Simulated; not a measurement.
# NaAl3: single points about a listed cell

Aim: see how energy, forces, stress and gap of NaAl3 answer to further strains and shifts, swapped elements, distortions that keep the symmetry. Nothing is relaxed unless a step says so.

Computed with an electronic-structure code (DFT PBEsol, scalar-relativistic, plane waves, PAW, unless a step's input says otherwise).

**1. The system as given**

The structure is tetragonal, space group I4/mmm (No. 139). Conventional cell: a = 4.375 Å, b = 4.375 Å, c = 7.960 Å, α = 90.00°, β = 90.00°, γ = 90.00°. Around Na (site symmetry 4/mmm) lie 12 Al at 2.96 to 3.09 Å. Al (site symmetry -4m2) is surrounded by 4 Na at 2.96 Å and 8 Al at 2.96 to 3.09 Å. Around Al (site symmetry 4/mmm) lie 8 Al at 2.96 Å and 4 Na at 3.09 Å.

Coordinates:

```cif
data_structure
_symmetry_space_group_name_H-M 'I4/mmm'
_symmetry_Int_Tables_number 139
_cell_length_a 4.3754
_cell_length_b 4.3754
_cell_length_c 7.9604
_cell_angle_alpha 90.000
_cell_angle_beta 90.000
_cell_angle_gamma 90.000
_cell_volume 152.40
loop_
_atom_site_label
_atom_site_type_symbol
_atom_site_symmetry_multiplicity
_atom_site_Wyckoff_symbol
_atom_site_fract_x
_atom_site_fract_y
_atom_site_fract_z
_atom_site_occupancy
Na1 Na 2 a 0.00000 0.00000 0.00000 1
Al1 Al 4 d 0.00000 0.50000 0.25000 1
Al2 Al 2 b 0.50000 0.50000 0.00000 1
```

The structure comes from the Materials Project (structure only).

**2. One element swapped, cell strained: Al → B, first probe**

The change: B takes all sites of Al, and lengths are scaled by 0.874 as a first guess of the size; strain xx, yy, zz, yz, xz, xy = -2.9, -2.9, +3.1, +0.0, +0.0, +0.0 %.

input.yaml

```yaml
crystal:
  lattice:
    - [-1.8569688829, 1.8569688829, 3.587202175]
    - [1.8569688829, -1.8569688829, 3.587202175]
    - [1.8569688829, 1.8569688829, -3.587202175]
  atoms:
    - { symbol: Na, position: [0.0, 0.0, 0.0] }
    - { symbol: B, position: [0.75, 0.25, 0.5] }
    - { symbol: B, position: [0.25, 0.75, 0.5] }
    - { symbol: B, position: [0.5, 0.5, 0.0] }
basis:
  ecutwfc: 420
kpoints:
  mp_grid: { grid: [6, 6, 6] }
hamiltonian:
  xc: pbesol
scf:
  occupations: { method: gaussian, width: 0.1 }
output:
  forces: true
  stress: true
  eigenvalues: true
```

The run is started by

```
$ dft run input.yaml --threads 1 --pin off --max-ram 1331MiB --backend cpu --events-out ev --progress --plain --runs-dir out
```

What it wrote (excerpt; [...] marks lines left out):

```text
[...]
SCF converged after 6 iterations
Free energy (F): -1925.442779 eV
[...]
E sigma→0 (E₀):  -1925.436524 eV
Entropy (-TS):   -0.012511 eV (-3.128 meV/atom)
Fermi energy:    5.331954 eV
[...]
--- Forces (eV/Å), atoms counted from 1 ---
  atom   1  Na    -0.00000000    -0.00000000    -0.00000000
  atom   2  B      0.00000000     0.00000000    -0.00000000
  atom   3  B     -0.00000000    -0.00000000     0.00000000
  atom   4  B      0.00000000    -0.00000000     0.00000000
[...]
--- Stress (GPa, compression-positive) ---
      -16.929095       0.000000       0.000000
        0.000000     -16.929095       0.000000
        0.000000       0.000000     -21.579534
  P = ⅓ Tr σ = -18.4792 GPa (-184.792 kbar)
--- Band table (eV; the first three rows and the last of 30) ---
  k-point 0: bands = ["-45.2034", "-17.3528", "-17.3167", "-17.3167", "-5.0114", "3.6109", "4.4029", "4.5950", "4.7496", "4.7496", "6.5725", "6.6020", "6.6020"]
[...]
```

It took 2.8 s on 1 thread of an x86-64 CPU, shared host; peak memory 0.32 GiB.

**3. One element swapped, cell strained: Al → B**

input.yaml, as its differences from that of step 2:

```diff
@@ -13,3 +13,3 @@
 kpoints:
-  mp_grid: { grid: [6, 6, 6] }
+  mp_grid: { grid: [16, 16, 16] }
 hamiltonian:
@@ -22 +22,2 @@
   eigenvalues: true
+  populations: true
```

The run is started by

```
$ dft run input.yaml --threads 1 --pin off --max-ram 1331MiB --backend cpu --events-out ev --progress --plain --runs-dir out
```

What it wrote (excerpt; [...] marks lines left out):

```text
Warning: RAYON_NUM_THREADS=1 ignored (pool sized by the plan → 1); use --threads N
[...]
Pseudopotentials: kind: paw
Pseudopotential: Na, paw, valence charge 9, recommended cutoff 420 eV (normal), Na.paw
Pseudopotential: B, paw, valence charge 3, recommended cutoff 420 eV (normal), B.paw
Functional definition: PBEsol
[...]
Crystal: 4 atoms, lattice volume = 49.479 Å³
Basis set: ecut = 420 eV, 991 PW (Γ), exchange–correlation on 60×60×60 points (8 copies of the dense FFT grid, shifted against one another)
Bands: 13, of which v1, the nominal top of the filled ones, is band 9 counted from 1 (8 counted from 0)
Symmetry: 16 space group operations
Space group: I4/mmm (ITA 139), of the structure as read, at distance tolerance 3.7e-5 Å
k-points: 349 of 4096
[...]
SCF iter   1: F=—  HF=-1925.462780 eV  |F-HF|=—  |Δ(HF+E_count)|=         —  Δρ=4.16e-3  dr2=1.04e-2  ethr=1.77e-3  ⟨swp⟩=5.1  Hψ=22058  notcnv=0
[...]
Free energy (F): -1925.459041 eV
[...]
E sigma→0 (E₀):  -1925.455144 eV
Entropy (-TS):   -0.007794 eV (-1.948 meV/atom)
Fermi energy:    5.282182 eV
[...]
--- Forces (eV/Å), atoms counted from 1 ---
  atom   1  Na    -0.00000000    -0.00000000    -0.00000000
  atom   2  B      0.00000000     0.00000000     0.00000000
  atom   3  B     -0.00000000    -0.00000000    -0.00000000
  atom   4  B      0.00000000    -0.00000000     0.00000000
[...]
--- Stress (GPa, compression-positive) ---
      -17.425231       0.000000       0.000000
        0.000000     -17.425231      -0.000000
        0.000000      -0.000000     -20.336737
  P = ⅓ Tr σ = -18.3957 GPa (-183.957 kbar)
--- Band table (eV; the first three rows and the last of 349) ---
  k-point 0: bands = ["-45.1816", "-17.3316", "-17.2951", "-17.2951", "-5.0166", "3.6036", "4.3942", "4.5910", "4.7436", "4.7436", "6.5731", "6.5953", "6.5953"]
[...]
--- Löwdin populations: 4 sites ---
  site symbol       q [e]
     0     Na      8.2421
     1      B      3.2425
     2      B      3.2425
     3      B      3.2342
  spilling = 0.002157 (of n_electrons = 18.000000)
```

Wall time 28 s (1 thread of an x86-64 CPU, shared host); peak memory 0.48 GiB.

Site by site:

| atom | Löwdin electrons |
| --- | --- |
| Na1 | 8.24 |
| B2 | 3.24 |
| B3 | 3.24 |
| B4 | 3.23 |

**4. A change within the space group**

Against the listed cell: strain xx, yy, zz, yz, xz, xy = +2.6, +2.6, +8.6, +0.0, +0.0, +0.0 %.

input.yaml

```yaml
crystal:
  lattice:
    - [-2.2442735878, 2.2442735878, 4.3219066851]
    - [2.2442735878, -2.2442735878, 4.3219066851]
    - [2.2442735878, 2.2442735878, -4.3219066851]
  atoms:
    - { symbol: Na, position: [0.0, 0.0, 0.0] }
    - { symbol: Al, position: [0.75, 0.25, 0.5] }
    - { symbol: Al, position: [0.25, 0.75, 0.5] }
    - { symbol: Al, position: [0.5, 0.5, 0.0] }
basis:
  ecutwfc: 420
kpoints:
  mp_grid: { grid: [14, 14, 14] }
hamiltonian:
  xc: pbesol
scf:
  occupations: { method: gaussian, width: 0.1 }
output:
  forces: true
  stress: true
  eigenvalues: true
```

The run is started by

```
$ dft run input.yaml --threads 1 --pin off --max-ram 1331MiB --backend cpu --events-out ev --progress --plain --runs-dir out
```

What it wrote (excerpt; [...] marks lines left out):

```text
Warning: RAYON_NUM_THREADS=1 ignored (pool sized by the plan → 1); use --threads N
[...]
Pseudopotentials: kind: paw
Pseudopotential: Na, paw, valence charge 9, recommended cutoff 420 eV (normal), Na.paw
Pseudopotential: Al, paw, valence charge 3, recommended cutoff 420 eV (normal), Al.paw
Functional definition: PBEsol
[...]
Crystal: 4 atoms, lattice volume = 87.074 Å³
Basis set: ecut = 420 eV, 1687 PW (Γ), exchange–correlation on 72×72×72 points (8 copies of the dense FFT grid, shifted against one another)
Bands: 13, of which v1, the nominal top of the filled ones, is band 9 counted from 1 (8 counted from 0)
Symmetry: 16 space group operations
Space group: I4/mmm (ITA 139), of the structure as read, at distance tolerance 4.4e-5 Å
k-points: 244 of 2744
[...]
SCF iter   1: F=—  HF=-3048.482642 eV  |F-HF|=—  |Δ(HF+E_count)|=         —  Δρ=2.15e-3  dr2=4.52e-3  ethr=1.77e-3  ⟨swp⟩=6.0  Hψ=20229  notcnv=0
[...]
SCF iter   6: F=-3048.480456 eV  HF=-3048.480456 eV  |F-HF|=1.03e-8  |Δ(HF+E_count)|=   1.56e-7  Δρ=5.19e-6  dr2=1.40e-8  ethr=5.56e-10  ⟨swp⟩=5.3  Hψ=15093  notcnv=0
[...]
SCF converged after 6 iterations
Free energy (F): -3048.480456 eV
[...]
E sigma→0 (E₀):  -3048.476157 eV
Entropy (-TS):   -0.008599 eV (-2.150 meV/atom)
Fermi energy:    4.877381 eV
[...]
--- Forces (eV/Å), atoms counted from 1 ---
  atom   1  Na     0.00000000     0.00000000    -0.00000000
  atom   2  Al     0.00000000     0.00000000     0.00000000
  atom   3  Al     0.00000000    -0.00000000     0.00000000
  atom   4  Al     0.00000000     0.00000000    -0.00000000
[...]
--- Stress (GPa, compression-positive) ---
       -5.972613      -0.000000      -0.000000
       -0.000000      -5.972613       0.000000
       -0.000000      -0.000000      -5.443291
  P = ⅓ Tr σ = -5.7962 GPa (-57.962 kbar)
--- Band table (eV; the first three rows and the last of 244) ---
  k-point 0: bands = ["-46.7969", "-18.9105", "-18.8974", "-18.8974", "-3.5350", "3.6817", "4.1524", "4.6397", "4.6480", "4.6480", "5.8644", "5.8702", "5.8702"]
[...]
```

Wall time 28 s (1 thread of an x86-64 CPU, shared host); peak memory 0.54 GiB.

**5. A change within a subgroup**

Against the listed cell: strain xx, yy, zz, yz, xz, xy = +2.7, +0.8, +10.8, +0.0, +3.3, +0.0 %; atoms moved by 0.25 Å root mean square, at most 0.32 Å.

input.yaml

```yaml
crystal:
  lattice:
    - [-2.117187335, 2.2055071717, 4.3374712036]
    - [2.3784480568, -2.2055071717, 4.48107321]
    - [2.117187335, 2.2055071717, -4.3374712036]
  atoms:
    - { symbol: Na, position: [-0.0352100295, 0.0, -0.0352100295] }
    - { symbol: Al, position: [0.7396880681, 0.1694442888, 0.4297087913] }
    - { symbol: Al, position: [0.2602645024, 0.8305557112, 0.5702437793] }
    - { symbol: Al, position: [0.535257459, 0.5, 0.035257459] }
basis:
  ecutwfc: 420
kpoints:
  mp_grid: { grid: [12, 12, 12] }
hamiltonian:
  xc: pbesol
scf:
  occupations: { method: gaussian, width: 0.1 }
output:
  forces: true
  stress: true
  eigenvalues: true
  populations: true
```

The run is started by

```
$ dft run input.yaml --threads 1 --pin off --max-ram 1331MiB --backend cpu --events-out ev --progress --plain --runs-dir out
```

What it wrote (excerpt; [...] marks lines left out):

```text
Warning: RAYON_NUM_THREADS=1 ignored (pool sized by the plan → 1); use --threads N
[...]
Pseudopotentials: kind: paw
Pseudopotential: Na, paw, valence charge 9, recommended cutoff 420 eV (normal), Na.paw
Pseudopotential: Al, paw, valence charge 3, recommended cutoff 420 eV (normal), Al.paw
Functional definition: PBEsol
[...]
Crystal: 4 atoms, lattice volume = 87.354 Å³
Basis set: ecut = 420 eV, 1707 PW (Γ), exchange–correlation on 72×80×72 points (8 copies of the dense FFT grid, shifted against one another)
Bands: 13, of which v1, the nominal top of the filled ones, is band 9 counted from 1 (8 counted from 0)
Symmetry: 2 space group operations
Space group: C2 (ITA 5), of the structure as read, at distance tolerance 4.4e-5 Å
k-points: 476 of 1728 (time reversal used)
[...]
Free energy (F): -3048.149116 eV
[...]
E sigma→0 (E₀):  -3048.145351 eV
Entropy (-TS):   -0.007530 eV (-1.882 meV/atom)
Fermi energy:    4.780332 eV
[...]
--- Forces (eV/Å), atoms counted from 1 ---
  atom   1  Na     0.00000000     0.72419608    -0.00000000
  atom   2  Al     0.58912427    -0.09625449     0.03076992
  atom   3  Al    -0.58912427    -0.09625449    -0.03076992
  atom   4  Al    -0.00000000    -0.53167948     0.00000000
[...]
--- Stress (GPa, compression-positive) ---
       -3.879405       0.000000      -2.262714
        0.000000      -1.906718      -0.000000
       -2.262714      -0.000000      -4.271516
  P = ⅓ Tr σ = -3.3525 GPa (-33.525 kbar)
--- Band table (eV; the first three rows and the last of 476) ---
  k-point 0: bands = ["-46.8914", "-19.0210", "-18.9936", "-18.9870", "-3.6550", "3.2108", "3.3120", "4.4409", "4.6396", "5.2541", "5.7923", "5.9735", "6.3796"]
[...]
--- Löwdin populations: 4 sites ---
  site symbol       q [e]
     0     Na      8.2798
     1     Al      3.2182
     2     Al      3.2182
     3     Al      3.1865
  spilling = 0.005415 (of n_electrons = 18.000000)
```

Wall time 2 min (1 thread of an x86-64 CPU, shared host); peak memory 0.86 GiB.

By site:

| atom | Löwdin electrons |
| --- | --- |
| Na1 | 8.28 |
| Al2 | 3.22 |
| Al3 | 3.22 |
| Al4 | 3.19 |

**6. A distortion that keeps the symmetry**

Against the listed cell: strain xx, yy, zz, yz, xz, xy = +0.4, +0.4, -1.1, +0.0, +0.0, +0.0 %.

input.yaml

```yaml
crystal:
  lattice:
    - [-2.1961874803, 2.1961874803, 3.9359063072]
    - [2.1961874803, -2.1961874803, 3.9359063072]
    - [2.1961874803, 2.1961874803, -3.9359063072]
  atoms:
    - { symbol: Na, position: [0.0, 0.0, 0.0] }
    - { symbol: Al, position: [0.75, 0.25, 0.5] }
    - { symbol: Al, position: [0.25, 0.75, 0.5] }
    - { symbol: Al, position: [0.5, 0.5, 0.0] }
basis:
  ecutwfc: 420
kpoints:
  mp_grid: { grid: [14, 14, 14] }
hamiltonian:
  xc: pbesol
scf:
  occupations: { method: gaussian, width: 0.1 }
output:
  forces: true
  stress: true
  eigenvalues: true
  populations: true
```

The run is started by

```
$ dft run input.yaml --threads 1 --pin off --max-ram 1331MiB --backend cpu --events-out ev --progress --plain --runs-dir out
```

What it wrote (excerpt; [...] marks lines left out):

```text
Warning: RAYON_NUM_THREADS=1 ignored (pool sized by the plan → 1); use --threads N
[...]
Pseudopotentials: kind: paw
Pseudopotential: Na, paw, valence charge 9, recommended cutoff 420 eV (normal), Na.paw
Pseudopotential: Al, paw, valence charge 3, recommended cutoff 420 eV (normal), Al.paw
Functional definition: PBEsol
[...]
Crystal: 4 atoms, lattice volume = 75.935 Å³
Basis set: ecut = 420 eV, 1493 PW (Γ), exchange–correlation on 72×72×72 points (8 copies of the dense FFT grid, shifted against one another)
Bands: 13, of which v1, the nominal top of the filled ones, is band 9 counted from 1 (8 counted from 0)
Symmetry: 16 space group operations
Space group: I4/mmm (ITA 139), of the structure as read, at distance tolerance 4.2e-5 Å
k-points: 244 of 2744
[...]
SCF iter   1: F=—  HF=-3048.719909 eV  |F-HF|=—  |Δ(HF+E_count)|=         —  Δρ=2.61e-3  dr2=7.07e-3  ethr=1.77e-3  ⟨swp⟩=6.0  Hψ=20317  notcnv=0
[...]
Free energy (F): -3048.716756 eV
[...]
E sigma→0 (E₀):  -3048.712826 eV
Entropy (-TS):   -0.007861 eV (-1.965 meV/atom)
Fermi energy:    6.075941 eV
[...]
--- Forces (eV/Å), atoms counted from 1 ---
  atom   1  Na     0.00000000     0.00000000    -0.00000000
  atom   2  Al     0.00000000    -0.00000000     0.00000000
  atom   3  Al    -0.00000000    -0.00000000     0.00000000
  atom   4  Al     0.00000000     0.00000000     0.00000000
[...]
--- Stress (GPa, compression-positive) ---
       -1.770109       0.000000       0.000000
        0.000000      -1.770109       0.000000
        0.000000       0.000000       0.087140
  P = ⅓ Tr σ = -1.1510 GPa (-11.510 kbar)
--- Band table (eV; the first three rows and the last of 244) ---
  k-point 0: bands = ["-45.6756", "-17.8089", "-17.7856", "-17.7856", "-3.0854", "5.1941", "5.6359", "5.6359", "6.2404", "6.3555", "6.6437", "6.8570", "6.8570"]
[...]
--- Löwdin populations: 4 sites ---
  site symbol       q [e]
     0     Na      8.2630
     1     Al      3.2152
     2     Al      3.2152
     3     Al      3.2025
  spilling = 0.005781 (of n_electrons = 18.000000)
```

Wall time 31 s (1 thread of an x86-64 CPU, shared host); peak memory 0.5 GiB.

Per atom:

| atom | Löwdin electrons |
| --- | --- |
| Na1 | 8.26 |
| Al2 | 3.22 |
| Al3 | 3.22 |
| Al4 | 3.20 |

**7. A distortion that keeps the symmetry**

The change: strain xx, yy, zz, yz, xz, xy = -1.4, -1.4, -4.4, +0.0, +0.0, +0.0 %.

input.yaml, as its differences from that of step 6:

```diff
@@ -2,5 +2,5 @@
   lattice:
-    - [-2.1961874803, 2.1961874803, 3.9359063072]
-    - [2.1961874803, -2.1961874803, 3.9359063072]
-    - [2.1961874803, 2.1961874803, -3.9359063072]
+    - [-2.1580773804, 2.1580773804, 3.8068680287]
+    - [2.1580773804, -2.1580773804, 3.8068680287]
+    - [2.1580773804, 2.1580773804, -3.8068680287]
   atoms:
@@ -22,2 +22 @@
   eigenvalues: true
-  populations: true
```

The run is started by

```
$ dft run input.yaml --threads 1 --pin off --max-ram 1331MiB --backend cpu --events-out ev --progress --plain --runs-dir out
```

What it wrote (excerpt; [...] marks lines left out):

```text
Warning: RAYON_NUM_THREADS=1 ignored (pool sized by the plan → 1); use --threads N
[...]
Pseudopotentials: kind: paw
Pseudopotential: Na, paw, valence charge 9, recommended cutoff 420 eV (normal), Na.paw
Pseudopotential: Al, paw, valence charge 3, recommended cutoff 420 eV (normal), Al.paw
Functional definition: PBEsol
[...]
Crystal: 4 atoms, lattice volume = 70.919 Å³
Basis set: ecut = 420 eV, 1389 PW (Γ), exchange–correlation on 72×72×72 points (8 copies of the dense FFT grid, shifted against one another)
Bands: 13, of which v1, the nominal top of the filled ones, is band 9 counted from 1 (8 counted from 0)
Symmetry: 16 space group operations
Space group: I4/mmm (ITA 139), of the structure as read, at distance tolerance 4.1e-5 Å
k-points: 244 of 2744
[...]
SCF iter   1: F=—  HF=-3048.691934 eV  |F-HF|=—  |Δ(HF+E_count)|=         —  Δρ=3.04e-3  dr2=9.26e-3  ethr=1.77e-3  ⟨swp⟩=6.0  Hψ=20282  notcnv=0
[...]
SCF iter   6: F=-3048.687908 eV  HF=-3048.687908 eV  |F-HF|=2.37e-9  |Δ(HF+E_count)|=   8.65e-8  Δρ=3.28e-6  dr2=8.14e-9  ethr=5.56e-10  ⟨swp⟩=5.2  Hψ=14970  notcnv=0
[...]
SCF converged after 6 iterations
Free energy (F): -3048.687908 eV
[...]
E sigma→0 (E₀):  -3048.683886 eV
Entropy (-TS):   -0.008043 eV (-2.011 meV/atom)
Fermi energy:    6.723775 eV
[...]
--- Forces (eV/Å), atoms counted from 1 ---
  atom   1  Na     0.00000000     0.00000000     0.00000000
  atom   2  Al     0.00000000    -0.00000000     0.00000000
  atom   3  Al    -0.00000000    -0.00000000    -0.00000000
  atom   4  Al    -0.00000000     0.00000000    -0.00000000
[...]
--- Stress (GPa, compression-positive) ---
        1.846787       0.000000       0.000000
        0.000000       1.846787       0.000000
        0.000000      -0.000000       4.074499
  P = ⅓ Tr σ = 2.5894 GPa (25.894 kbar)
--- Band table (eV; the first three rows and the last of 244) ---
  k-point 0: bands = ["-45.0782", "-17.2212", "-17.1948", "-17.1948", "-2.8319", "5.8765", "6.1918", "6.1918", "7.1521", "7.1934", "7.3298", "7.4432", "7.4432"]
[...]
```

Run time: 24 s. Hardware: 1 thread of an x86-64 CPU, shared host; peak memory 0.51 GiB.

**8. Substitution of an element, cell strained: Al → Ga, first probe**

Against the listed cell: Ga takes all sites of Al, and lengths are scaled by 1.003 as a first guess of the size; strain xx, yy, zz, yz, xz, xy = +2.8, +2.8, +4.3, +0.0, +0.0, +0.0 %.

input.yaml

```yaml
crystal:
  lattice:
    - [-2.2558174513, 2.2558174513, 4.1640027639]
    - [2.2558174513, -2.2558174513, 4.1640027639]
    - [2.2558174513, 2.2558174513, -4.1640027639]
  atoms:
    - { symbol: Na, position: [0.0, 0.0, 0.0] }
    - { symbol: Ga, position: [0.75, 0.25, 0.5] }
    - { symbol: Ga, position: [0.25, 0.75, 0.5] }
    - { symbol: Ga, position: [0.5, 0.5, 0.0] }
basis:
  ecutwfc: 420
kpoints:
  mp_grid: { grid: [6, 6, 6] }
hamiltonian:
  xc: pbesol
scf:
  occupations: { method: gaussian, width: 0.1 }
output:
  forces: true
  stress: true
  eigenvalues: true
```

The run is started by

```
$ dft run input.yaml --threads 1 --pin off --max-ram 1331MiB --backend cpu --events-out ev --progress --plain --runs-dir out
```

What it wrote (excerpt; [...] marks lines left out):

```text
Warning: RAYON_NUM_THREADS=1 ignored (pool sized by the plan → 1); use --threads N
[...]
Pseudopotentials: kind: paw
Pseudopotential: Na, paw, valence charge 9, recommended cutoff 420 eV (normal), Na.paw
Pseudopotential: Ga, paw, valence charge 13, recommended cutoff 420 eV (normal), Ga.paw
Functional definition: PBEsol
[...]
Crystal: 4 atoms, lattice volume = 84.758 Å³
Basis set: ecut = 420 eV, 1677 PW (Γ), exchange–correlation on 72×72×72 points (8 copies of the dense FFT grid, shifted against one another)
Bands: 29, of which v1, the nominal top of the filled ones, is band 24 counted from 1 (23 counted from 0)
Symmetry: 16 space group operations
Space group: I4/mmm (ITA 139), of the structure as read, at distance tolerance 4.4e-5 Å
k-points: 30 of 216
[...]
SCF iter   1: F=—  HF=-12705.294540 eV  |F-HF|=—  |Δ(HF+E_count)|=         —  Δρ=2.40e-3  dr2=4.00e-3  ethr=1.77e-3  ⟨swp⟩=5.6  Hψ=3336  notcnv=0
[...]
SCF iter   8: F=-12705.291221 eV  HF=-12705.291221 eV  |F-HF|=1.03e-7  |Δ(HF+E_count)|=   1.74e-7  Δρ=1.19e-5  dr2=6.73e-8  ethr=2.08e-10  ⟨swp⟩=4.5  Hψ=3654  notcnv=0
[...]
SCF converged after 8 iterations
Free energy (F): -12705.291221 eV
[...]
E sigma→0 (E₀):  -12705.282066 eV
Entropy (-TS):   -0.018310 eV (-4.578 meV/atom)
Fermi energy:    7.039890 eV
[...]
--- Forces (eV/Å), atoms counted from 1 ---
  atom   1  Na     0.00000000     0.00000000    -0.00000000
  atom   2  Ga     0.00000000     0.00000000     0.00000000
  atom   3  Ga     0.00000000     0.00000000     0.00000000
  atom   4  Ga     0.00000000     0.00000000     0.00000000
[...]
--- Stress (GPa, compression-positive) ---
       -4.102101       0.000000       0.000000
        0.000000      -4.102101      -0.000000
        0.000000      -0.000000      -2.592570
  P = ⅓ Tr σ = -3.5989 GPa (-35.989 kbar)
--- Band table (eV; the first three rows and the last of 30) ---
[...]
```

Wall time 8.9 s (1 thread of an x86-64 CPU, shared host); peak memory 0.4 GiB.

(Continued in part 2 of 2.)
